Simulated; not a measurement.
# WS2: an energy map of one atom

Aim: for WS2, map the energy of atom 1 (W) over a plane.

Computed with an electronic-structure code (DFT r2SCAN, scalar-relativistic, plane waves, PAW, unless a step's input says otherwise).

1 further run of the same task is left out (set aside as unsound or not needed). Runs told in other sessions of the task aren't counted.

**1. The structure to begin with**

It takes space group P-6m2 (No. 187, hexagonal). The conventional cell has a = 3.181 Å, b = 3.181 Å, c = 16.951 Å, α = 90.00°, β = 90.00°, γ = 120.00°. W (site symmetry -6m2) has 6 S at 2.41 Å in its first shell of neighbours. S (site symmetry 3m) has 3 W at 2.41 Å in its first shell of neighbours.

Structure file:

```cif
data_structure
_symmetry_space_group_name_H-M 'P-6m2'
_symmetry_Int_Tables_number 187
_cell_length_a 3.1811
_cell_length_b 3.1811
_cell_length_c 16.9507
_cell_angle_alpha 90.000
_cell_angle_beta 90.000
_cell_angle_gamma 120.000
_cell_volume 148.55
loop_
_atom_site_label
_atom_site_type_symbol
_atom_site_symmetry_multiplicity
_atom_site_Wyckoff_symbol
_atom_site_fract_x
_atom_site_fract_y
_atom_site_fract_z
_atom_site_occupancy
W1 W 1 c 0.33333 0.66667 0.00000 1
S1 S 2 i 0.66667 0.33333 0.90802 1
```

It goes back to an entry of the Materials Project, which need not be the stable form.

This cell was relaxed beforehand with the same method: volume 49.52 Å³/atom, gap on the mesh 1.90 eV.

**2. The reference cell**

The reference gives a free energy of -12211.6138 eV, pressure 0.00 GPa, largest force 0.001 eV/Å and gap on the mesh 1.90 eV. It was computed beforehand with the settings of the runs below.

**3. Setting up an energy map of one atom**

Atom 1 (W) is moved by p along (1.000, 0.000, 0.000) and q along (0.000, 1.000, 0.000) (Å), all else fixed; its images in the other cells move with it. Points alike by symmetry are run once.

**4. Point p = -0.200, q = -0.200**

Contents of input.yaml:

```yaml
crystal:
  lattice:
    - [3.1810954022, 0.0, 0.0]
    - [-1.5905477011, 2.7549094302, 0.0]
    - [0.0, 0.0, 16.9507400035]
  atoms:
    - { symbol: W, position: [0.2341630747, 0.5940689987, 0.0] }
    - { symbol: S, position: [0.6666666667, 0.3333333333, 0.9080224902] }
    - { symbol: S, position: [0.6666666667, 0.3333333333, 0.0919775098] }
basis:
  ecutwfc: 500
kpoints:
  mp_grid: { grid: [12, 12, 2] }
hamiltonian:
  xc: r2scan
scf:
  occupations: { method: gaussian, width: 0.05 }
output:
  forces: true
  stress: true
  eigenvalues: true
```

The run is started by

```console
> dft run input.yaml --threads 2 --pin off --max-ram 5120MiB --backend cpu --events-out ev --progress --plain --runs-dir out
```

The program printed (excerpt; [...] marks lines left out):

```text
Warning: RAYON_NUM_THREADS=2 ignored (pool sized by the plan → 2); use --threads N
[...]
Pseudopotentials: kind: paw
Pseudopotential: W, paw, valence charge 14, recommended cutoff 500 eV (meta_gga), W.paw
Pseudopotential: S, paw, valence charge 6, recommended cutoff 500 eV (meta_gga), S.paw
Functional definition: r2SCAN
[...]
Crystal: 3 atoms, lattice volume = 148.550 Å³
Basis set: ecut = 500 eV, 3763 PW (Γ), exchange–correlation on 96×96×500 points (64 copies of the dense FFT grid, shifted against one another)
Bands: 17, of which v1, the nominal top of the filled ones, is band 13 counted from 1 (12 counted from 0)
Symmetry: 2 space group operations
Space group: Pm (ITA 6), of the structure as read, at distance tolerance 5.3e-5 Å
k-points: 148 of 288 (time reversal used)
[...]
SCF iter   1: F=—  HF=-12210.666017 eV  |F-HF|=—  |Δ(HF+E_count)|=         —  Δρ=5.64e-3  dr2=5.01e-2  dr2_τ=9.98e-2  ethr=1.77e-3  ⟨swp⟩=9.2  Hψ=18293  notcnv=0
[...]
SCF iter   8: F=-12210.735826 eV  HF=-12210.735826 eV  |F-HF|=2.73e-8  |Δ(HF+E_count)|=   3.93e-7  Δρ=4.39e-6  dr2=1.77e-8  dr2_τ=1.74e-9  ethr=3.85e-10  ⟨swp⟩=9.2  Hψ=15109  notcnv=0
[...]
SCF converged after 8 iterations
Free energy (F): -12210.735826 eV
[...]
E sigma→0 (E₀):  -12210.735826 eV
Fermi energy:    0.962783 eV
[...]
--- Forces (eV/Å), atoms counted from 1 ---
  atom   1  W      4.51695417     4.11452567    -0.00000000
  atom   2  S     -2.25845733    -2.05725462    -1.11054324
  atom   3  S     -2.25845733    -2.05725462     1.11054324
[...]
--- Stress (GPa, compression-positive) ---
        3.195379       1.477483      -0.000000
        1.477483       0.015184      -0.000000
       -0.000000      -0.000000       3.734995
  P = ⅓ Tr σ = 2.3152 GPa (23.152 kbar)
--- Band table (eV; the first three rows and the last of 148) ---
  k-point 0: bands = ["-75.7018", "-39.4358", "-39.2228", "-39.1608", "-15.3665", "-13.6215", "-6.4990", "-3.0869", "-3.0304", "-2.5981", "-1.8541", "-0.1334", "0.0018", "1.5816", "2.3465", "3.8030", "4.5871"]
[...]
```

Run time: 16 s. Hardware: 2 threads of Intel Xeon 6975P-C (Granite Rapids), shared host; peak memory 0.93 GiB.

**5. Point p = -0.200, q = 0.000**

input.yaml: that of step 4 with these lines changed.

```diff
@@ -6,3 +6,3 @@
   atoms:
-    - { symbol: W, position: [0.2341630747, 0.5940689987, 0.0] }
+    - { symbol: W, position: [0.2704619086, 0.6666666667, 0.0] }
     - { symbol: S, position: [0.6666666667, 0.3333333333, 0.9080224902] }
```

The run is started by

```console
> dft run input.yaml --threads 2 --pin off --max-ram 5120MiB --backend cpu --events-out ev --progress --plain --runs-dir out
```

The program printed (excerpt; [...] marks lines left out):

```text
[...]
SCF converged after 7 iterations
Free energy (F): -12211.180408 eV
[...]
E sigma→0 (E₀):  -12211.180408 eV
Fermi energy:    1.132677 eV
[...]
--- Forces (eV/Å), atoms counted from 1 ---
  atom   1  W      4.26028613     0.18543328    -0.00000000
  atom   2  S     -2.13013663    -0.09271897    -0.51562586
  atom   3  S     -2.13013663    -0.09271897     0.51562586
[...]
--- Stress (GPa, compression-positive) ---
        0.663512       1.464415      -0.000000
        1.464415       0.805632      -0.000000
       -0.000000      -0.000000       1.734057
  P = ⅓ Tr σ = 1.0677 GPa (10.677 kbar)
--- Band table (eV; the first three rows and the last of 148) ---
  k-point 0: bands = ["-75.7486", "-39.4228", "-39.2552", "-39.2125", "-15.3853", "-13.6298", "-6.5070", "-3.0742", "-2.6924", "-2.6671", "-2.0086", "-0.5596", "0.0768", "2.0595", "2.6672", "3.5654", "4.2838"]
[...]
```

Run time: 16 s. Hardware: 2 threads of Intel Xeon 6975P-C (Granite Rapids), shared host; peak memory 0.91 GiB.

**6. p = -0.200, q = 0.200**

input.yaml: that of step 5 with these lines changed.

```diff
@@ -6,3 +6,3 @@
   atoms:
-    - { symbol: W, position: [0.2704619086, 0.6666666667, 0.0] }
+    - { symbol: W, position: [0.3067607426, 0.7392643346, 0.0] }
     - { symbol: S, position: [0.6666666667, 0.3333333333, 0.9080224902] }
```

The run is started by

```console
> dft run input.yaml --threads 2 --pin off --max-ram 5120MiB --backend cpu --events-out ev --progress --plain --runs-dir out
```

The program printed (excerpt; [...] marks lines left out):

```text
[...]
SCF converged after 7 iterations
Free energy (F): -12210.786973 eV
[...]
E sigma→0 (E₀):  -12210.786973 eV
Fermi energy:    0.967754 eV
[...]
--- Forces (eV/Å), atoms counted from 1 ---
  atom   1  W      3.73183659    -4.09669951    -0.00000000
  atom   2  S     -1.86590655     2.04834026    -0.93563279
  atom   3  S     -1.86590655     2.04834026     0.93563279
[...]
--- Stress (GPa, compression-positive) ---
       -0.163954       1.613081      -0.000000
        1.613081       2.794304      -0.000000
       -0.000000      -0.000000       3.146573
  P = ⅓ Tr σ = 1.9256 GPa (19.256 kbar)
--- Band table (eV; the first three rows and the last of 148) ---
  k-point 0: bands = ["-75.7509", "-39.4488", "-39.2769", "-39.2049", "-15.4016", "-13.6272", "-6.5258", "-3.0592", "-2.9711", "-2.5410", "-2.1132", "-0.0141", "0.0412", "1.6349", "2.4131", "3.1704", "4.7207"]
[...]
```

Run time: 15 s. Hardware: 2 threads of Intel Xeon 6975P-C (Granite Rapids), shared host; peak memory 0.89 GiB.

**7. p = 0.000, q = -0.200**

input.yaml: that of step 6 with these lines changed.

```diff
@@ -6,3 +6,3 @@
   atoms:
-    - { symbol: W, position: [0.3067607426, 0.7392643346, 0.0] }
+    - { symbol: W, position: [0.2970344994, 0.5940689987, 0.0] }
     - { symbol: S, position: [0.6666666667, 0.3333333333, 0.9080224902] }
```

The run is started by

```console
> dft run input.yaml --threads 2 --pin off --max-ram 5120MiB --backend cpu --events-out ev --progress --plain --runs-dir out
```

The program printed (excerpt; [...] marks lines left out):

```text
Warning: RAYON_NUM_THREADS=2 ignored (pool sized by the plan → 2); use --threads N
[...]
[... 4 set-up lines as earlier in the session ...]
[...]
Crystal: 3 atoms, lattice volume = 148.550 Å³
Basis set: ecut = 500 eV, 3763 PW (Γ), exchange–correlation on 96×96×500 points (64 copies of the dense FFT grid, shifted against one another)
Bands: 17, of which v1, the nominal top of the filled ones, is band 13 counted from 1 (12 counted from 0)
Symmetry: 4 space group operations
Space group: Amm2 (ITA 38), of the structure as read, at distance tolerance 5.3e-5 Å
k-points: 86 of 288 (time reversal used)
[...]
SCF iter   1: F=—  HF=-12211.118900 eV  |F-HF|=—  |Δ(HF+E_count)|=         —  Δρ=5.01e-3  dr2=3.44e-2  dr2_τ=8.92e-2  ethr=1.77e-3  ⟨swp⟩=9.2  Hψ=10576  notcnv=0
[...]
SCF iter   7: F=-12211.192617 eV  HF=-12211.192617 eV  |F-HF|=2.92e-8  |Δ(HF+E_count)|=   1.58e-6  Δρ=5.41e-6  dr2=3.27e-8  dr2_τ=4.09e-9  ethr=3.85e-10  ⟨swp⟩=10.1  Hψ=9500  notcnv=0
[...]
SCF converged after 7 iterations
Free energy (F): -12211.192617 eV
[...]
E sigma→0 (E₀):  -12211.192617 eV
Fermi energy:    1.133768 eV
[...]
--- Forces (eV/Å), atoms counted from 1 ---
  atom   1  W      0.00000000     4.07549060     0.00000000
  atom   2  S      0.00000000    -2.03773402    -0.47320182
  atom   3  S     -0.00000000    -2.03773402     0.47320182
[...]
--- Stress (GPa, compression-positive) ---
        2.170191       0.000000      -0.000000
        0.000000      -0.847868       0.000000
       -0.000000       0.000000       1.591341
  P = ⅓ Tr σ = 0.9712 GPa (9.712 kbar)
--- Band table (eV; the first three rows and the last of 86) ---
  k-point 0: bands = ["-75.7612", "-39.4262", "-39.2707", "-39.2222", "-15.3944", "-13.6310", "-6.5139", "-3.0666", "-2.6788", "-2.6005", "-2.1486", "-0.5059", "0.0858", "2.0739", "2.7677", "3.2999", "4.3140"]
[...]
```

Wall time 11 s (2 threads of Intel Xeon 6975P-C (Granite Rapids), shared host); peak memory 0.77 GiB.

**8. At p = 0.000, q = 0.200**

input.yaml: that of step 7 with these lines changed.

```diff
@@ -6,3 +6,3 @@
   atoms:
-    - { symbol: W, position: [0.2970344994, 0.5940689987, 0.0] }
+    - { symbol: W, position: [0.3696321673, 0.7392643346, 0.0] }
     - { symbol: S, position: [0.6666666667, 0.3333333333, 0.9080224902] }
```

The run is started by

```console
> dft run input.yaml --threads 2 --pin off --max-ram 5120MiB --backend cpu --events-out ev --progress --plain --runs-dir out
```

The program printed (excerpt; [...] marks lines left out):

```text
[...]
SCF converged after 7 iterations
Free energy (F): -12211.167891 eV
[...]
E sigma→0 (E₀):  -12211.167891 eV
Fermi energy:    1.127921 eV
[...]
--- Forces (eV/Å), atoms counted from 1 ---
  atom   1  W     -0.00000000    -4.45438724    -0.00000000
  atom   2  S      0.00000000     2.22719231    -0.55884095
  atom   3  S     -0.00000000     2.22719231     0.55884095
[...]
--- Stress (GPa, compression-positive) ---
       -0.617623       0.000000      -0.000000
        0.000000       2.232766       0.000000
       -0.000000       0.000000       1.879401
  P = ⅓ Tr σ = 1.1648 GPa (11.648 kbar)
--- Band table (eV; the first three rows and the last of 86) ---
  k-point 0: bands = ["-75.7362", "-39.4196", "-39.2397", "-39.2033", "-15.3764", "-13.6287", "-6.5001", "-3.0823", "-2.7140", "-2.7057", "-1.8805", "-0.6213", "0.0676", "2.0452", "2.6179", "3.7892", "4.2537"]
[...]
```

Run time: 9.6 s. Hardware: 2 threads of Intel Xeon 6975P-C (Granite Rapids), shared host; peak memory 0.77 GiB.

**9. p = -0.200, q = -0.100**

input.yaml: that of step 8 with these lines changed.

```diff
@@ -6,3 +6,3 @@
   atoms:
-    - { symbol: W, position: [0.3696321673, 0.7392643346, 0.0] }
+    - { symbol: W, position: [0.2523124917, 0.6303678327, 0.0] }
     - { symbol: S, position: [0.6666666667, 0.3333333333, 0.9080224902] }
```

The run is started by

```console
> dft run input.yaml --threads 2 --pin off --max-ram 5120MiB --backend cpu --events-out ev --progress --plain --runs-dir out
```

The program printed (excerpt; [...] marks lines left out):

```text
[...]
SCF converged after 8 iterations
Free energy (F): -12211.056939 eV
[...]
E sigma→0 (E₀):  -12211.056939 eV
Fermi energy:    1.073911 eV
[...]
--- Forces (eV/Å), atoms counted from 1 ---
  atom   1  W      4.42172516     2.25920493    -0.00000000
  atom   2  S     -2.21084256    -1.12959077    -0.70275578
  atom   3  S     -2.21084256    -1.12959077     0.70275578
[...]
--- Stress (GPa, compression-positive) ---
        1.729254       1.457577      -0.000000
        1.457577       0.304182      -0.000000
       -0.000000      -0.000000       2.363573
  P = ⅓ Tr σ = 1.4657 GPa (14.657 kbar)
--- Band table (eV; the first three rows and the last of 148) ---
  k-point 0: bands = ["-75.7265", "-39.4235", "-39.2341", "-39.1919", "-15.3730", "-13.6269", "-6.4991", "-3.0882", "-2.8109", "-2.6763", "-1.8619", "-0.4912", "0.0503", "1.9093", "2.5327", "3.8259", "4.3537"]
[...]
```

Run time: 18 s. Hardware: 2 threads of Intel Xeon 6975P-C (Granite Rapids), shared host; peak memory 0.92 GiB.

**10. p = -0.200, q = 0.100**

input.yaml: that of step 9 with these lines changed.

```diff
@@ -6,3 +6,3 @@
   atoms:
-    - { symbol: W, position: [0.2523124917, 0.6303678327, 0.0] }
+    - { symbol: W, position: [0.2886113256, 0.7029655006, 0.0] }
     - { symbol: S, position: [0.6666666667, 0.3333333333, 0.9080224902] }
@@ -21 +21,5 @@
   eigenvalues: true
+  write_density: true
+  write_potential: true
+  elf: true
+  volumetric_format: npy
```

The run is started by

```console
> dft run input.yaml --threads 2 --pin off --max-ram 5120MiB --backend cpu --events-out ev --progress --plain --runs-dir out
```

The program printed (excerpt; [...] marks lines left out):

```text
[...]
WARN: The output density's exchange-correlation potential varies sharply where the density is thin. Do not read a vacuum level from v_tot or v_xc, or from such a field of the output density. On a cell that repeats whose density bears no net charge and no dipole along the vacuum's axis use [...]
SCF converged after 7 iterations
Free energy (F): -12211.091217 eV
[...]
E sigma→0 (E₀):  -12211.091217 eV
Fermi energy:    1.086735 eV
[...]
--- Forces (eV/Å), atoms counted from 1 ---
  atom   1  W      4.03638864    -1.97304418    -0.00000000
  atom   2  S     -2.01818301     0.98651471    -0.58452187
  atom   3  S     -2.01818301     0.98651471     0.58452187
[...]
--- Stress (GPa, compression-positive) ---
        0.039731       1.516152      -0.000000
        1.516152       1.592349      -0.000000
       -0.000000      -0.000000       1.965729
  P = ⅓ Tr σ = 1.1993 GPa (11.993 kbar)
--- Band table (eV; the first three rows and the last of 148) ---
  k-point 0: bands = ["-75.7604", "-39.4322", "-39.2747", "-39.2192", "-15.3977", "-13.6303", "-6.5180", "-3.0673", "-2.7053", "-2.6386", "-2.1519", "-0.3610", "0.0761", "1.9479", "2.6839", "3.2318", "4.4393"]
[...]
```

It took 22 s on 2 threads of Intel Xeon 6975P-C (Granite Rapids), shared host; peak memory 0.93 GiB.

Density in a lattice plane of the grid's cell (edges 3.18 and 16.95 Å, at 0.333 of the third edge), which holds S.

Values in e/Å³, 12 rows by 6 columns:
```
0.44 0.17 0.45 1.09 0.29 1.09
0.04 0.02 0.05 0.13 0.20 0.13
0.00 0.00 0.00 0.00 0.00 0.00
0.00 0.00 0.00 0.00 0.00 0.00
0.00 0.00 0.00 0.00 0.00 0.00
0.00 0.00 0.00 0.00 0.00 0.00
0.00 0.00 0.00 0.00 0.00 0.00
0.00 0.00 0.00 0.00 0.00 0.00
0.00 0.00 0.00 0.00 0.00 0.00
0.04 0.02 0.05 0.13 0.20 0.13
0.44 0.17 0.45 1.09 0.29 1.09
0.49 0.62 0.32 0.23 0.25 0.30
```
Columns run along the first of these edges and rows up along the second, over one cell in 6 and 12 even steps from the bottom left corner. Atoms in the plane (fractional): S at (0.67, 0.91), S at (0.67, 0.09).

ELF in the same plane.

Values, 12 rows by 6 columns:
```
0.70 0.18 0.71 0.67 0.03 0.67
0.35 0.02 0.39 0.86 0.91 0.84
0.00 0.00 0.01 0.04 0.08 0.04
0.00 0.00 0.00 0.00 0.00 0.00
0.00 0.00 0.00 0.00 0.00 0.00
0.00 0.00 0.00 0.00 0.00 0.00
0.00 0.00 0.00 0.00 0.00 0.00
0.00 0.00 0.00 0.00 0.00 0.00
0.00 0.00 0.01 0.04 0.08 0.04
0.35 0.02 0.39 0.86 0.91 0.84
0.70 0.18 0.71 0.67 0.03 0.67
0.21 0.32 0.21 0.17 0.16 0.19
```
Columns run along the first of these edges and rows up along the second, over one cell in 6 and 12 even steps from the bottom left corner. Atoms in the plane (fractional): S at (0.67, 0.91), S at (0.67, 0.09).

Both are smooth fields of the valence electrons: close to the nuclei they are not physical.

Outside the cores ELF peaks at 0.95 beside S, off the lines to its neighbours, 0.9 Å from S; 0.87 on the S–W line, 0.8 Å from S; 0.54 between the atoms, 1.8 Å from W.

**11. Point p = -0.100, q = -0.200**

input.yaml: that of step 10 with these lines changed.

```diff
@@ -6,3 +6,3 @@
   atoms:
-    - { symbol: W, position: [0.2886113256, 0.7029655006, 0.0] }
+    - { symbol: W, position: [0.265598787, 0.5940689987, 0.0] }
     - { symbol: S, position: [0.6666666667, 0.3333333333, 0.9080224902] }
@@ -21,5 +21 @@
   eigenvalues: true
-  write_density: true
-  write_potential: true
-  elf: true
-  volumetric_format: npy
```

The run is started by

```console
> dft run input.yaml --threads 2 --pin off --max-ram 5120MiB --backend cpu --events-out ev --progress --plain --runs-dir out
```

The program printed (excerpt; [...] marks lines left out):

```text
Warning: RAYON_NUM_THREADS=2 ignored (pool sized by the plan → 2); use --threads N
[...]
[... 4 set-up lines as earlier in the session ...]
[...]
Crystal: 3 atoms, lattice volume = 148.550 Å³
Basis set: ecut = 500 eV, 3763 PW (Γ), exchange–correlation on 96×96×500 points (64 copies of the dense FFT grid, shifted against one another)
Bands: 17, of which v1, the nominal top of the filled ones, is band 13 counted from 1 (12 counted from 0)
[... 2 set-up lines as earlier in the session ...]
k-points: 148 of 288 (time reversal used)
[...]
SCF iter   1: F=—  HF=-12211.004836 eV  |F-HF|=—  |Δ(HF+E_count)|=         —  Δρ=5.17e-3  dr2=3.84e-2  dr2_τ=9.19e-2  ethr=1.77e-3  ⟨swp⟩=9.2  Hψ=18284  notcnv=0
[...]
SCF iter   7: F=-12211.077476 eV  HF=-12211.077476 eV  |F-HF|=4.16e-8  |Δ(HF+E_count)|=   1.05e-6  Δρ=5.97e-6  dr2=3.49e-8  dr2_τ=4.69e-9  ethr=3.85e-10  ⟨swp⟩=10.0  Hψ=16310  notcnv=0
[...]
SCF converged after 7 iterations
Free energy (F): -12211.077476 eV
[...]
E sigma→0 (E₀):  -12211.077476 eV
Fermi energy:    1.081525 eV
[...]
--- Forces (eV/Å), atoms counted from 1 ---
  atom   1  W      2.29657682     4.08221654    -0.00000000
  atom   2  S     -1.14828671    -2.04109814    -0.63221861
  atom   3  S     -1.14828671    -2.04109814     0.63221861
[...]
--- Stress (GPa, compression-positive) ---
        2.427045       0.668487      -0.000000
        0.668487      -0.629617      -0.000000
       -0.000000      -0.000000       2.126173
  P = ⅓ Tr σ = 1.3079 GPa (13.079 kbar)
--- Band table (eV; the first three rows and the last of 148) ---
  k-point 0: bands = ["-75.7462", "-39.4284", "-39.2579", "-39.2076", "-15.3875", "-13.6289", "-6.5102", "-3.0753", "-2.7567", "-2.6543", "-2.0294", "-0.4096", "0.0658", "1.9321", "2.5887", "3.5015", "4.4041"]
[...]
```

Wall time 19 s (2 threads of Intel Xeon 6975P-C (Granite Rapids), shared host); peak memory 0.92 GiB.

**12. p = -0.100, q = 0.000**

input.yaml: that of step 11 with these lines changed.

```diff
@@ -6,3 +6,3 @@
   atoms:
-    - { symbol: W, position: [0.265598787, 0.5940689987, 0.0] }
+    - { symbol: W, position: [0.301897621, 0.6666666667, 0.0] }
     - { symbol: S, position: [0.6666666667, 0.3333333333, 0.9080224902] }
```

The run is started by

```console
> dft run input.yaml --threads 2 --pin off --max-ram 5120MiB --backend cpu --events-out ev --progress --plain --runs-dir out
```

The program printed (excerpt; [...] marks lines left out):

```text
Warning: RAYON_NUM_THREADS=2 ignored (pool sized by the plan → 2); use --threads N
[...]
[... 4 set-up lines as earlier in the session ...]
[...]
Crystal: 3 atoms, lattice volume = 148.550 Å³
Basis set: ecut = 500 eV, 3763 PW (Γ), exchange–correlation on 96×96×500 points (64 copies of the dense FFT grid, shifted against one another)
Bands: 17, of which v1, the nominal top of the filled ones, is band 13 counted from 1 (12 counted from 0)
[... 2 set-up lines as earlier in the session ...]
k-points: 148 of 288 (time reversal used)
[...]
SCF iter   1: F=—  HF=-12211.432424 eV  |F-HF|=—  |Δ(HF+E_count)|=         —  Δρ=5.01e-3  dr2=3.69e-2  dr2_τ=8.68e-2  ethr=1.77e-3  ⟨swp⟩=9.3  Hψ=18411  notcnv=0
[...]
SCF iter   7: F=-12211.504068 eV  HF=-12211.504068 eV  |F-HF|=2.68e-8  |Δ(HF+E_count)|=   1.63e-6  Δρ=4.66e-6  dr2=2.36e-8  dr2_τ=2.99e-9  ethr=3.85e-10  ⟨swp⟩=10.0  Hψ=16416  notcnv=0
[...]
SCF converged after 7 iterations
Free energy (F): -12211.504068 eV
[...]
E sigma→0 (E₀):  -12211.504068 eV
Fermi energy:    1.079754 eV
[...]
--- Forces (eV/Å), atoms counted from 1 ---
  atom   1  W      2.18486749     0.04528877    -0.00000000
  atom   2  S     -1.09243290    -0.02264570    -0.13039277
  atom   3  S     -1.09243290    -0.02264570     0.13039277
[...]
--- Stress (GPa, compression-positive) ---
        0.165389       0.701751      -0.000000
        0.701751       0.203814      -0.000000
       -0.000000      -0.000000       0.438448
  P = ⅓ Tr σ = 0.2692 GPa (2.692 kbar)
--- Band table (eV; the first three rows and the last of 148) ---
  k-point 0: bands = ["-75.7641", "-39.4084", "-39.2548", "-39.2351", "-15.3843", "-13.6330", "-6.5018", "-3.0321", "-2.8316", "-2.2417", "-1.9972", "-1.1297", "0.1149", "2.6264", "3.0466", "3.5377", "3.7629"]
[...]
```

Wall time 17 s (2 threads of Intel Xeon 6975P-C (Granite Rapids), shared host); peak memory 0.93 GiB.

(Continued in part 2 of 2.)
